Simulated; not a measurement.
# NbAl6: one candidate of a structure search, part 2 of 2

Aim: relax a trial structure of NbAl6 and see where it ends.

DFT PBE, scalar-relativistic, plane waves, PAW. The steps go on from the part before.

### Step 4. Spin check on a coarse mesh

The input, input.yaml:

```yaml
crystal:
  lattice:
    - [6.104422997, 0.0, 0.0]
    - [0.0, 6.104422997, 0.0]
    - [0.0, 0.0, 6.104422997]
  atoms:
    - { symbol: Al, position: [0.8030568564, 0.5, 0.5] }
    - { symbol: Al, position: [0.1969431436, 0.5, 0.5] }
    - { symbol: Al, position: [0.5, 0.5, 0.8030568564] }
    - { symbol: Al, position: [0.5, 0.5, 0.1969431436] }
    - { symbol: Al, position: [0.5, 0.1969431436, 0.5] }
    - { symbol: Al, position: [0.5, 0.8030568564, 0.5] }
    - { symbol: Nb, position: [0.0, 0.0, 0.0], spin: 1.0 }
basis:
  ecutwfc: 420
kpoints:
  mp_grid: { grid: [4, 4, 4] }
hamiltonian:
  xc: pbe
scf:
  occupations: { method: gaussian, width: 0.1 }
  lower_state_search: "off"
output:
  forces: true
  stress: true
  eigenvalues: true
  populations: true
magnetization:
  spin_polarized: true
```

Command:

```bash
> dft run input.yaml --threads 1 --pin off --max-ram 2048MiB --backend cpu --events-out ev --progress --plain --runs-dir out
```

What it wrote, cut to the lines that bear on the results:

```text
[...]
SCF converged after 23 iterations
an eigenvalue changed by more than its tolerance at an iteration that met the thresholds in force, so the SCF went on 1 time: the last check found none over its tolerance
Magnetization: 3.3800 μB (17.1900 up, 13.8100 down)
Absolute magnetization: 4.7184 μB (∫|ρ↑−ρ↓|, with the PAW one-centre terms)
Spin contamination: 0.5366 ħ² per cell (⟨S²⟩ above its minimum at these occupations)
[...]
Free energy (F): -7768.092496 eV
[...]
E sigma→0 (E₀):  -7768.074970 eV
Entropy (-TS):   -0.035052 eV (-5.007 meV/atom)
Fermi energy:    2.762341 eV
[...]
--- Forces (eV/Å), atoms counted from 1 ---
  atom   1  Al    -0.04701733    -0.00000000     0.00000000
  atom   2  Al     0.04701733     0.00000000     0.00000000
  atom   3  Al    -0.00000000    -0.00000000    -0.04701733
  atom   4  Al    -0.00000000    -0.00000000     0.04701733
  atom   5  Al    -0.00000000     0.04701733    -0.00000000
  atom   6  Al     0.00000000    -0.04701733    -0.00000000
  atom   7  Nb    -0.00000000     0.00000000     0.00000000
[...]
--- Stress (GPa, compression-positive) ---
        0.793113       0.000000       0.000000
        0.000000       0.793113       0.000000
        0.000000       0.000000       0.793113
  P = ⅓ Tr σ = 0.7931 GPa (7.931 kbar)
--- Band table (eV; the first three rows and the last of 20) ---
[... band rows left out ...]
[...]
--- Löwdin populations: 7 sites ---
  site symbol       q [e]    m [muB]
     0     Al      3.0638    -0.1145
     1     Al      3.0638    -0.1145
     2     Al      3.0638    -0.1145
     3     Al      3.0638    -0.1145
     4     Al      3.0638    -0.1145
     5     Al      3.0638    -0.1145
     6     Nb     12.4256     4.0642
  spilling = 0.006170 (of n_electrons = 31.000000)
```

Wall time 13 s (1 thread of Arm Neoverse V2, shared host); peak memory 0.49 GiB.

Site by site:

| atom | moment in the atom's sphere (μB) | Löwdin electrons |
| --- | --- | --- |
| Al1 | -0.03 | 3.06 |
| Al2 | -0.03 | 3.06 |
| Al3 | -0.03 | 3.06 |
| Al4 | -0.03 | 3.06 |
| Al5 | -0.03 | 3.06 |
| Al6 | -0.03 | 3.06 |
| Nb7 | 3.70 | 12.43 |

The Löwdin counts miss 0.19 of the 31 electrons, which the atomic orbitals do not span, so they are no charges.

The same cell is solved with trial moments on Nb. The largest site moment that stays is 3.70 μB and the cell's total 3.38 μB. The workflow keeps spin only above 0.25 μB on a site, so spin is kept from here on.

### Step 5. Relaxation on the finer mesh

The end of the coarse run is made exact in the group found at a tolerance of 0.06 Å and reduced to its primitive cell.

input.yaml: that of step 4 with these lines changed.

```diff
@@ -12,3 +12,3 @@
     - { symbol: Al, position: [0.5, 0.8030568564, 0.5] }
-    - { symbol: Nb, position: [0.0, 0.0, 0.0], spin: 1.0 }
+    - { symbol: Nb, position: [0.0, 0.0, 0.0], spin: 4.07 }
 basis:
@@ -16,3 +16,3 @@
 kpoints:
-  mp_grid: { grid: [4, 4, 4] }
+  mp_grid: { grid: [6, 6, 6] }
 hamiltonian:
@@ -21,3 +21,2 @@
   occupations: { method: gaussian, width: 0.1 }
-  lower_state_search: "off"
 output:
@@ -27,3 +26,12 @@
   populations: true
+  write_density: true
+  write_potential: true
+  elf: true
+  volumetric_format: npy
 magnetization:
   spin_polarized: true
+relax:
+  adjacent_minimum: "off"
+  f_tol: 0.01
+  max_steps: 80
+  cell: { stress_tol: 0.05 }
```

Command:

```bash
> dft run input.yaml --threads 1 --pin off --max-ram 2048MiB --backend cpu --events-out ev --progress --plain --runs-dir out
```

What it wrote:

```text
Warning: RAYON_NUM_THREADS=1 ignored (pool sized by the plan → 1); use --threads N
[... 9 set-up lines as earlier in the session ...]
Crystal: 7 atoms, lattice volume = 227.475 Å³
Basis set: ecut = 420 eV, 4457 PW (Γ), exchange–correlation on 90×90×90 points (8 copies of the dense FFT grid, shifted against one another)
Bands: 25, of which v1, the nominal top of the filled ones, is band 16 counted from 1 (15 counted from 0)
[... 1 set-up line as earlier in the session ...]
Space group: Pm-3m (ITA 221), of the structure as read, at distance tolerance 6.1e-5 Å
Magnetic group: BNS 221.92 (UNI 1594), of the structure as read, at distance tolerance 6.1e-5 Å
k-points: 20 of 216
[... 5 set-up lines as earlier in the session ...]
Starting moments: Σ|m| = 4.07 μB on 1 of 7 sites
[... 2 set-up lines as earlier in the session ...]
SCF iter   1: F=—  HF=-7770.411585 eV  |F-HF|=—  |Δ(HF+E_count)|=         —  Δρ=2.86e-2 (↑2.86e-2 ↓1.66e-2)  dr2=1.76e1  dr2_m=2.64e-1  M=3.000 μB ∫|m|=3.168 μB  β_m=0.30  ethr=3.10e-3  ⟨swp⟩=6.8  Hψ=5400  notcnv=0
Mixer restart at iter 1: flushing history
preconditioner: auto → Kerker (q_TF=auto, 1.957 Å⁻¹)  [metal: Δε(μ)=0.005 eV  Ē_g=5.583 eV  σ=0.100 eV  W_gap=0.03  n_scr=26 (ndim 8)  ℏωp=11.8 eV  f_vac=0.000  D(μ)=14.42/eV (n_scr^D=146)]
spin=Collinear: Kerker preconditioning applied to the charge; magnetization (m = ρ↑ − ρ↓) channel mixes plain (no charge-response kernel on spin).
SCF iter   2: F=—  HF=-7769.641477 eV  |F-HF|=—  |Δ(HF+E_count)|=   7.70e-1  Δρ=1.89e-2 (↑1.89e-2 ↓1.32e-2)  dr2=1.02e1  dr2_m=7.85e-2  M=3.000 μB ∫|m|=3.366 μB  β_m=0.65  ethr=3.10e-3  ⟨swp⟩=3.2  Hψ=1992  notcnv=0  defer=124
SCF iter   3: F=—  HF=-7767.636762 eV  |F-HF|=—  |Δ(HF+E_count)|=    2.00e0  Δρ=1.19e-2 (↑1.19e-2 ↓2.94e-3)  dr2=1.03e0  dr2_m=7.62e-2  M=3.551 μB ∫|m|=4.352 μB  β_m=0.82  ethr=3.10e-3  ⟨swp⟩=4.5  Hψ=2766  notcnv=0  defer=123
SCF iter   4: F=—  HF=-7768.096749 eV  |F-HF|=—  |Δ(HF+E_count)|=   4.60e-1  Δρ=2.05e-3 (↑2.05e-3 ↓1.86e-3)  dr2=7.00e-2  dr2_m=2.30e-3  M=3.490 μB ∫|m|=4.303 μB  β_m=0.90  ethr=3.10e-3  ⟨swp⟩=3.1  Hψ=1933  notcnv=0  defer=104
SCF iter   5: F=—  HF=-7768.114415 eV  |F-HF|=—  |Δ(HF+E_count)|=         —  Δρ=1.61e-3 (↑1.61e-3 ↓6.39e-4)  dr2=1.62e-2  dr2_m=1.72e-3  M=3.543 μB ∫|m|=4.538 μB  β_m=0.90  ethr=2.26e-4  ⟨swp⟩=1.8  Hψ=1498  notcnv=0  defer=103
Mixer restart at iter 5: flushing history
SCF iter   6: F=—  HF=-7768.118512 eV  |F-HF|=—  |Δ(HF+E_count)|=   4.10e-3  Δρ=6.10e-4 (↑6.10e-4 ↓4.49e-4)  dr2=2.49e-3  dr2_m=2.71e-4  M=3.500 μB ∫|m|=4.567 μB  β_m=0.90  ethr=5.24e-5  ⟨swp⟩=2.4  Hψ=1690  notcnv=0  defer=103
SCF iter   7: F=—  HF=-7768.119962 eV  |F-HF|=—  |Δ(HF+E_count)|=   1.45e-3  Δρ=2.19e-4 (↑1.86e-4 ↓2.19e-4)  dr2=7.94e-4  dr2_m=3.04e-5  M=3.485 μB ∫|m|=4.589 μB  β_m=0.95  ethr=8.05e-6  ⟨swp⟩=2.6  Hψ=1625  notcnv=0  defer=103
SCF iter   8: F=—  HF=-7768.120626 eV  |F-HF|=—  |Δ(HF+E_count)|=   6.63e-4  Δρ=1.48e-4 (↑1.48e-4 ↓6.39e-5)  dr2=1.76e-4  dr2_m=1.31e-5  M=3.480 μB ∫|m|=4.616 μB  β_m=0.97  ethr=2.56e-6  ⟨swp⟩=2.3  Hψ=1411  notcnv=0  defer=103
SCF iter   9: F=—  HF=-7768.120754 eV  |F-HF|=—  |Δ(HF+E_count)|=   1.29e-4  Δρ=2.21e-5 (↑2.21e-5 ↓2.15e-5)  dr2=9.09e-6  dr2_m=6.89e-8  M=3.473 μB ∫|m|=4.623 μB  β_m=0.99  ethr=5.67e-7  ⟨swp⟩=2.0  Hψ=1308  notcnv=0  defer=103
SCF iter  10: F=—  HF=-7768.120876 eV  |F-HF|=—  |Δ(HF+E_count)|=   1.22e-4  Δρ=2.08e-5 (↑2.08e-5 ↓7.52e-6)  dr2=2.46e-6  dr2_m=2.50e-7  M=3.472 μB ∫|m|=4.622 μB  β_m=0.99  ethr=2.93e-8  ⟨swp⟩=2.1  Hψ=1465  notcnv=0  defer=103
SCF iter  11: F=—  HF=-7768.120879 eV  |F-HF|=—  |Δ(HF+E_count)|=   2.32e-6  Δρ=4.87e-6 (↑4.87e-6 ↓2.14e-6)  dr2=1.81e-7  dr2_m=1.26e-8  M=3.473 μB ∫|m|=4.622 μB  β_m=1.00  ethr=7.93e-9  ⟨swp⟩=2.1  Hψ=1507  notcnv=0  defer=103
SCF iter  12: F=—  HF=-7768.120879 eV  |F-HF|=—  |Δ(HF+E_count)|=   1.15e-7  Δρ=1.68e-6 (↑1.68e-6 ↓4.65e-7)  dr2=2.21e-8  dr2_m=1.59e-9  M=3.472 μB ∫|m|=4.621 μB  β_m=1.00  ethr=5.84e-10  ⟨swp⟩=2.1  Hψ=1338  notcnv=0  defer=103
SCF iter  13: F=-7768.120879 eV  HF=-7768.120879 eV  |F-HF|=1.83e-10  |Δ(HF+E_count)|=   4.55e-9  Δρ=2.86e-7 (↑2.86e-7 ↓1.94e-7)  dr2=4.93e-10  dr2_m=5.60e-11  M=3.473 μB ∫|m|=4.621 μB  ethr=7.14e-11  ⟨swp⟩=13.1  Hψ=6527  notcnv=0
the search or the solves at the SCF's close seem to have found levels that the self-consistency loop had missed (the run counts 2). By its estimate they hold under 1e-12 electrons; where the run keeps them, the occupations were computed again with them
SCF 1 converged in 13 iterations: F = -7768.120879 eV  dr2 = 4.93e-10
relax step   1: F+E_penalty+E_count = -7768.12087893 eV  Δ(F+E_penalty+E_count) = +0.000e0 eV  max|allowed force component| = 7.878e-2 eV/Å  Δτ_max = 0.0000 Å  P = +0.822 GPa  Ω = 227.475 Å³  (13 SCF iters, dr2 threshold 1.00e-7 eV, accepted)
[... 18 lines left out ...]
relax step   2: F+E_penalty+E_count = -7768.13354888 eV  Δ(F+E_penalty+E_count) = -1.267e-2 eV  max|allowed force component| = 2.170e-2 eV/Å  Δτ_max = 0.0028 Å  P = +0.320 GPa  Ω = 230.971 Å³  energy of the carried Pulay correction = -5.666e-4 eV  (9 SCF iters, dr2 threshold 7.00e-7 eV, accepted)
[... 14 lines left out ...]
relax step   3: F+E_penalty+E_count = -7768.13557868 eV  Δ(F+E_penalty+E_count) = -2.030e-3 eV  max|allowed force component| = 1.379e-2 eV/Å  Δτ_max = 0.0009 Å  P = +0.002 GPa  Ω = 233.275 Å³  energy of the carried Pulay correction = -9.353e-4 eV  (9 SCF iters, dr2 threshold 2.57e-7 eV, accepted)
[... 13 lines left out ...]
relax step   4: F+E_penalty+E_count = -7768.13557873 eV  Δ(F+E_penalty+E_count) = -4.743e-8 eV  max|allowed force component| = 1.211e-2 eV/Å  Δτ_max = 0.0009 Å  P = +0.005 GPa  Ω = 233.307 Å³  energy of the carried Pulay correction = -9.404e-4 eV  (8 SCF iters, dr2 threshold 1.19e-8 eV, accepted)
[... 12 lines left out ...]
relax step   5: F+E_penalty+E_count = -7768.13559193 eV  Δ(F+E_penalty+E_count) = -1.320e-5 eV  max|allowed force component| = 4.139e-4 eV/Å  Δτ_max = 0.0004 Å  P = -0.000 GPa  Ω = 233.320 Å³  energy of the carried Pulay correction = -9.424e-4 eV  (7 SCF iters, accepted)
[... 12 lines left out ...]
relax step   6: F+E_penalty+E_count = -7768.13669174 eV  Δ(F+E_penalty+E_count) = -1.100e-3 eV  max|allowed force component| = 1.687e-4 eV/Å  Δτ_max = 0.0000 Å  P = +0.007 GPa  Ω = 233.320 Å³  stress off target by 7.21e-3 GPa  SCF on the basis re-selected at this cell (its energy is not comparable with the rows above)  (7 SCF iters)
basis re-selected at this cell: Δ(F+E_penalty+E_count) = -1.100e-3 eV, ΔP = +0.007 GPa vs the last step (what re-selecting the basis moved, of the pressure what is left beyond the Pulay correction that the steps carried, after the strain that the cell walked since its last selection, with what the two solves' SCF thresholds leave and, on support functions, any second-order correction that the steps lacked; it is no measure of the basis error at this ecutwfc). This SCF's stress stands 7.21e-3 GPa from its target on what of the cell is left free (relax.cell.stress_tol is 5.00e-2 GPa) and its largest allowed force component is 1.69e-4 eV/Å (relax.f_tol is 1.00e-2 eV/Å): within both
SCF converged after 7 iterations
Magnetization: 3.4968 μB (17.2484 up, 13.7516 down)
Absolute magnetization: 4.6497 μB (∫|ρ↑−ρ↓|, with the PAW one-centre terms)
Spin contamination: 0.4660 ħ² per cell (⟨S²⟩ above its minimum at these occupations)
Per-site moments (μB) at R_I (Å): [(-0.028749328674568142, 1.0037534547392746), (-0.028749328674568135, 1.0037534547392746), (-0.02874932867456812, 1.0037534547392746), (-0.028749328674568097, 1.0037534547392746), (-0.028749328674568225, 1.0037534547392746), (-0.02874932867456819, 1.0037534547392746), (3.730177905872996, 1.864485168044163)]
Free energy (F): -7768.136692 eV
Harris-Foulkes:  -7768.136692 eV  (|F-HF|=4.55e-12)
Internal energy: -7768.090037 eV  (E = F + TS)
E sigma→0 (E₀):  -7768.113364 eV
Entropy (-TS):   -0.046655 eV (-6.665 meV/atom)
Fermi energy:    2.584171 eV
--- Per-component energies (eV) ---
  E_band       = -275.399325
  E_kinetic    = 514.668078
  E_local      = -1645.713832  (includes V_loc(G=0)·N_el)
  E_nonlocal   = 193.245556
  E_hartree    = 581.669732
  E_xc         = -400.162693
  E_vxc        = -368.005476  (∫ρ·V_xc dr)
  E_paw        = -5881.024106  (= ΣΔE_a)
  E_vpaw       = -132.933133  (= ΣTr[D̂ρ^β])
  E_aug_tail   = -0.000006  (compensation charges beyond the density's cutoff)
  E_ewald      = -1130.772767
  E_smearing   = -0.046655  (= −TS)
  E_closure    = -0.000000  (closes the sum)
  Σ components = -7768.136692   (vs F -7768.136692, Δ=0.00e0)
--- Forces (eV/Å), atoms counted from 1 ---
  atom   1  Al    -0.00016872    -0.00000000     0.00000000
  atom   2  Al     0.00016872     0.00000000    -0.00000000
  atom   3  Al     0.00000000    -0.00000000    -0.00016872
  atom   4  Al    -0.00000000     0.00000000     0.00016872
  atom   5  Al     0.00000000     0.00016872    -0.00000000
  atom   6  Al    -0.00000000    -0.00016872     0.00000000
  atom   7  Nb     0.00000000    -0.00000000     0.00000000
  max |Σ_I F_I| component: 1.37e-17 eV/Å
--- Stress (GPa, compression-positive) ---
        0.007210       0.000000      -0.000000
        0.000000       0.007210      -0.000000
       -0.000000      -0.000000       0.007210
  P = ⅓ Tr σ = 0.0072 GPa (0.072 kbar)
--- Band table (eV; the first three rows and the last of 40) ---
  k-point 0 ↑: bands = ["-52.9922", "-29.2022", "-29.2022", "-29.2022", "-5.8336", "-1.2023", "-1.2023", "-1.2023", "-1.1284", "-1.1284", "-0.4117", "2.2577", "2.2577", "2.2577", "2.2868", "2.2868", "2.8139", "3.4502", "3.4502", "3.4502", "4.5691", "4.5691", "4.5691", "4.7785", "4.7785"]
  k-point 1 ↑: bands = ["-52.9922", "-29.2022", "-29.2022", "-29.2022", "-5.7854", "-2.0816", "-1.1729", "-1.1729", "-1.1105", "-0.6535", "0.2545", "2.2090", "2.2090", "2.2142", "2.2917", "2.3107", "2.5516", "3.0092", "3.0092", "3.4036", "4.5248", "4.7611", "4.7611", "5.0395", "5.4028"]
  k-point 2 ↑: bands = ["-52.9922", "-29.2022", "-29.2022", "-29.2022", "-5.6772", "-2.7555", "-1.1100", "-1.1100", "-1.0734", "-0.5056", "1.4564", "2.0724", "2.0759", "2.0759", "2.1530", "2.3695", "2.4000", "2.5580", "2.5580", "3.3005", "4.4570", "5.0755", "5.0755", "5.3966", "5.6956"]
  k-point 19 ↓: bands = ["-51.1744", "-27.1159", "-27.1159", "-27.1159", "-5.2399", "-2.9023", "-2.9023", "-2.9023", "0.9945", "0.9945", "0.9945", "2.4671", "2.4671", "2.4671", "3.5655", "4.6961", "4.6961", "4.6961", "4.8019", "4.8734", "4.8734", "5.0191", "5.0191", "6.7435", "6.7435"]
--- Relaxed structure (5 steps of the walk, 5 accepted, 1 SCFs on fresh bases) ---
  F+E_penalty+E_count = -7768.13669174 eV   max|allowed force component| = 1.687e-4 eV/Å   (the final SCF, on the basis selected at the relaxed cell)
  cell:  # Å, volume = 233.3197 Å³
    - [6.156262988080036, -8.960088139707803e-34, -1.5974184564774338e-34]
    - [-8.960088139707803e-34, 6.156262988080036, 1.6049416203226964e-34]
    - [-1.5974184564774338e-34, 1.6049416203226964e-34, 6.156262988080036]
  atoms:
    - { symbol: Al, position: [0.8023686030656613, 0.5000000000000001, 0.5000000000000001] }
    - { symbol: Al, position: [0.19763139693433876, 0.5000000000000001, 0.5000000000000001] }
    - { symbol: Al, position: [0.5000000000000001, 0.5000000000000001, 0.8023686030656613] }
    - { symbol: Al, position: [0.5000000000000001, 0.5000000000000001, 0.19763139693433876] }
    - { symbol: Al, position: [0.5000000000000001, 0.19763139693433876, 0.5000000000000001] }
    - { symbol: Al, position: [0.5000000000000001, 0.8023686030656613, 0.5000000000000001] }
    - { symbol: Nb, position: [5.074550853271689e-21, 4.0596406826172995e-20, 4.567095767944461e-20] }
--- Löwdin populations: 7 sites ---
  site symbol       q [e]    m [muB]
     0     Al      3.0621    -0.0984
     1     Al      3.0621    -0.0984
     2     Al      3.0621    -0.0984
     3     Al      3.0621    -0.0984
     4     Al      3.0621    -0.0984
     5     Al      3.0621    -0.0984
     6     Nb     12.4366     4.0824
  spilling = 0.006166 (of n_electrons = 31.000000)
```

Wall time 88 s (1 thread of Arm Neoverse V2, shared host); peak memory 0.57 GiB.

Relaxation path:

| step | energy from step 1 (eV/cell) | largest force component (eV/Å) | pressure (GPa) | volume (Å³) |
| --- | --- | --- | --- | --- |
| 1 | 0.0000 | 0.0788 | 0.82 | 227.48 |
| 2 | -0.0127 | 0.0217 | 0.32 | 230.97 |
| 3 | -0.0147 | 0.0138 | 0.00 | 233.27 |
| 4 | -0.0147 | 0.0121 | 0.01 | 233.31 |
| 5 | -0.0147 | 0.0004 | 0.00 | 233.32 |
| 6 | -0.0158 | 0.0002 | 0.01 | 233.32 |

Step 1 is the start. Step 6 repeats the geometry before it on a plane-wave basis chosen anew for that cell, so its energy need not be comparable with the rows above.

|  | before | after | change |
| --- | --- | --- | --- |
| a (Å) | 6.104 | 6.156 | +0.8 % |
| b (Å) | 6.104 | 6.156 | +0.8 % |
| c (Å) | 6.104 | 6.156 | +0.8 % |
| volume (Å³/atom) | 32.50 | 33.33 | +2.6 % |
| shortest distance (Å) | 2.404 | 2.433 | +1.2 % |
| space group (0.01 Å) | Pm-3m | Pm-3m | same |

Forces and stress were held to the start's 48 operations: a distortion of lower symmetry was not tested.

By site:

| atom | moment in the atom's sphere (μB) | Löwdin electrons |
| --- | --- | --- |
| Al1 | -0.03 | 3.06 |
| Al2 | -0.03 | 3.06 |
| Al3 | -0.03 | 3.06 |
| Al4 | -0.03 | 3.06 |
| Al5 | -0.03 | 3.06 |
| Al6 | -0.03 | 3.06 |
| Nb7 | 3.73 | 12.44 |

The Löwdin counts miss 0.19 of the 31 electrons, which the atomic orbitals do not span, so they are no charges.

Density in a lattice plane of the grid's cell (edges 6.16 and 6.16 Å, at 0.500 of the third edge), which holds Al.

Values in e/Å³, 12 rows by 12 columns:
```
0.01 0.01 0.02 0.05 0.13 0.24 0.26 0.24 0.13 0.05 0.02 0.01
0.02 0.02 0.04 0.07 0.15 0.11 0.07 0.11 0.15 0.07 0.04 0.02
0.05 0.05 0.07 0.13 0.20 0.15 0.08 0.15 0.20 0.13 0.07 0.05
0.13 0.13 0.15 0.20 0.26 0.26 0.22 0.26 0.26 0.20 0.15 0.13
0.29 0.24 0.11 0.15 0.26 0.22 0.19 0.22 0.26 0.15 0.11 0.24
0.39 0.26 0.07 0.08 0.22 0.19 0.16 0.19 0.22 0.08 0.07 0.26
0.29 0.24 0.11 0.15 0.26 0.22 0.19 0.22 0.26 0.15 0.11 0.24
0.13 0.13 0.15 0.20 0.26 0.26 0.22 0.26 0.26 0.20 0.15 0.13
0.05 0.05 0.07 0.13 0.20 0.15 0.08 0.15 0.20 0.13 0.07 0.05
0.02 0.02 0.04 0.07 0.15 0.11 0.07 0.11 0.15 0.07 0.04 0.02
0.01 0.01 0.02 0.05 0.13 0.24 0.26 0.24 0.13 0.05 0.02 0.01
0.01 0.01 0.02 0.05 0.13 0.29 0.39 0.29 0.13 0.05 0.02 0.01
```
Columns run along the first of these edges and rows up along the second, over one cell in 12 and 12 even steps from the bottom left corner. Atoms in the plane (fractional): Al at (0.80, 0.50), Al at (0.20, 0.50), Al at (0.50, 0.80), Al at (0.50, 0.20).

ELF in the same plane.

Values, 12 rows by 12 columns:
```
0.03 0.04 0.10 0.33 0.67 0.81 0.74 0.81 0.67 0.33 0.10 0.04
0.08 0.10 0.19 0.42 0.52 0.06 0.24 0.06 0.52 0.42 0.19 0.10
0.35 0.33 0.42 0.65 0.74 0.22 0.10 0.22 0.74 0.65 0.42 0.33
0.79 0.67 0.52 0.74 0.80 0.65 0.35 0.65 0.80 0.74 0.52 0.67
0.96 0.81 0.06 0.22 0.65 0.49 0.33 0.49 0.65 0.22 0.06 0.81
0.99 0.74 0.24 0.10 0.35 0.33 0.19 0.33 0.35 0.10 0.24 0.74
0.96 0.81 0.06 0.22 0.65 0.49 0.33 0.49 0.65 0.22 0.06 0.81
0.79 0.67 0.52 0.74 0.80 0.65 0.35 0.65 0.80 0.74 0.52 0.67
0.35 0.33 0.42 0.65 0.74 0.22 0.10 0.22 0.74 0.65 0.42 0.33
0.08 0.10 0.19 0.42 0.52 0.06 0.24 0.06 0.52 0.42 0.19 0.10
0.03 0.04 0.10 0.33 0.67 0.81 0.74 0.81 0.67 0.33 0.10 0.04
0.02 0.03 0.08 0.35 0.79 0.96 0.99 0.96 0.79 0.35 0.08 0.03
```
Columns run along the first of these edges and rows up along the second, over one cell in 12 and 12 even steps from the bottom left corner. Atoms in the plane (fractional): Al at (0.80, 0.50), Al at (0.20, 0.50), Al at (0.50, 0.80), Al at (0.50, 0.20).

Both are smooth fields of the valence electrons: close to the nuclei they are not physical.

Spin density (up less down) in a lattice plane of the grid's cell (edges 6.16 and 6.16 Å, at 0.500 of the third edge), which holds Al.

Values in e/Å³, 12 rows by 12 columns:
```
 0.00  0.00  0.00  0.00  0.00  0.00  0.00  0.00  0.00  0.00  0.00  0.00
 0.00  0.00  0.00 -0.01 -0.01  0.00  0.00  0.00 -0.01 -0.01  0.00  0.00
 0.00  0.00 -0.01 -0.01 -0.01  0.00  0.00  0.00 -0.01 -0.01 -0.01  0.00
 0.00  0.00 -0.01 -0.01 -0.01  0.00  0.00  0.00 -0.01 -0.01 -0.01  0.00
 0.00  0.00  0.00  0.00  0.00  0.00  0.00  0.00  0.00  0.00  0.00  0.00
 0.00  0.00  0.00  0.00  0.00  0.00  0.00  0.00  0.00  0.00  0.00  0.00
 0.00  0.00  0.00  0.00  0.00  0.00  0.00  0.00  0.00  0.00  0.00  0.00
 0.00  0.00 -0.01 -0.01 -0.01  0.00  0.00  0.00 -0.01 -0.01 -0.01  0.00
 0.00  0.00 -0.01 -0.01 -0.01  0.00  0.00  0.00 -0.01 -0.01 -0.01  0.00
 0.00  0.00  0.00 -0.01 -0.01  0.00  0.00  0.00 -0.01 -0.01  0.00  0.00
 0.00  0.00  0.00  0.00  0.00  0.00  0.00  0.00  0.00  0.00  0.00  0.00
 0.00  0.00  0.00  0.00  0.00  0.00  0.00  0.00  0.00  0.00  0.00  0.00
```
Columns run along the first of these edges and rows up along the second, over one cell in 12 and 12 even steps from the bottom left corner. Atoms in the plane (fractional): Al at (0.80, 0.50), Al at (0.20, 0.50), Al at (0.50, 0.80), Al at (0.50, 0.20).

Outside the cores ELF peaks at 0.99 on the Al–Al line, 1.2 Å from Al.

### Step 6. Results

This closing draws on all 2 parts. Changes of volume or cell count from the first structure of part 1.

| quantity | value |
| --- | --- |
| symmetry at the end (tolerance 0.05 Å) | space group Pm-3m (No. 221) |
| conventional cell | a = 6.156 Å, b = 6.156 Å, c = 6.156 Å, α = 90.00°, β = 90.00°, γ = 90.00° |
| volume | 33.33 Å³/atom |
| energy over the elements | +1.31 eV/atom |
| gap on the mesh | none (metal) |
| total moment | 3.50 μB/cell |

What this shows: The space group Pm-3m (No. 221) is kept, and the volume per atom grows by 117.4 % from the first guess. The formation energy is positive, so the separate elements lie lower. No finished test with a distortion of lower symmetry is shown, so the end may be a saddle point. Other magnetic orders were not searched.
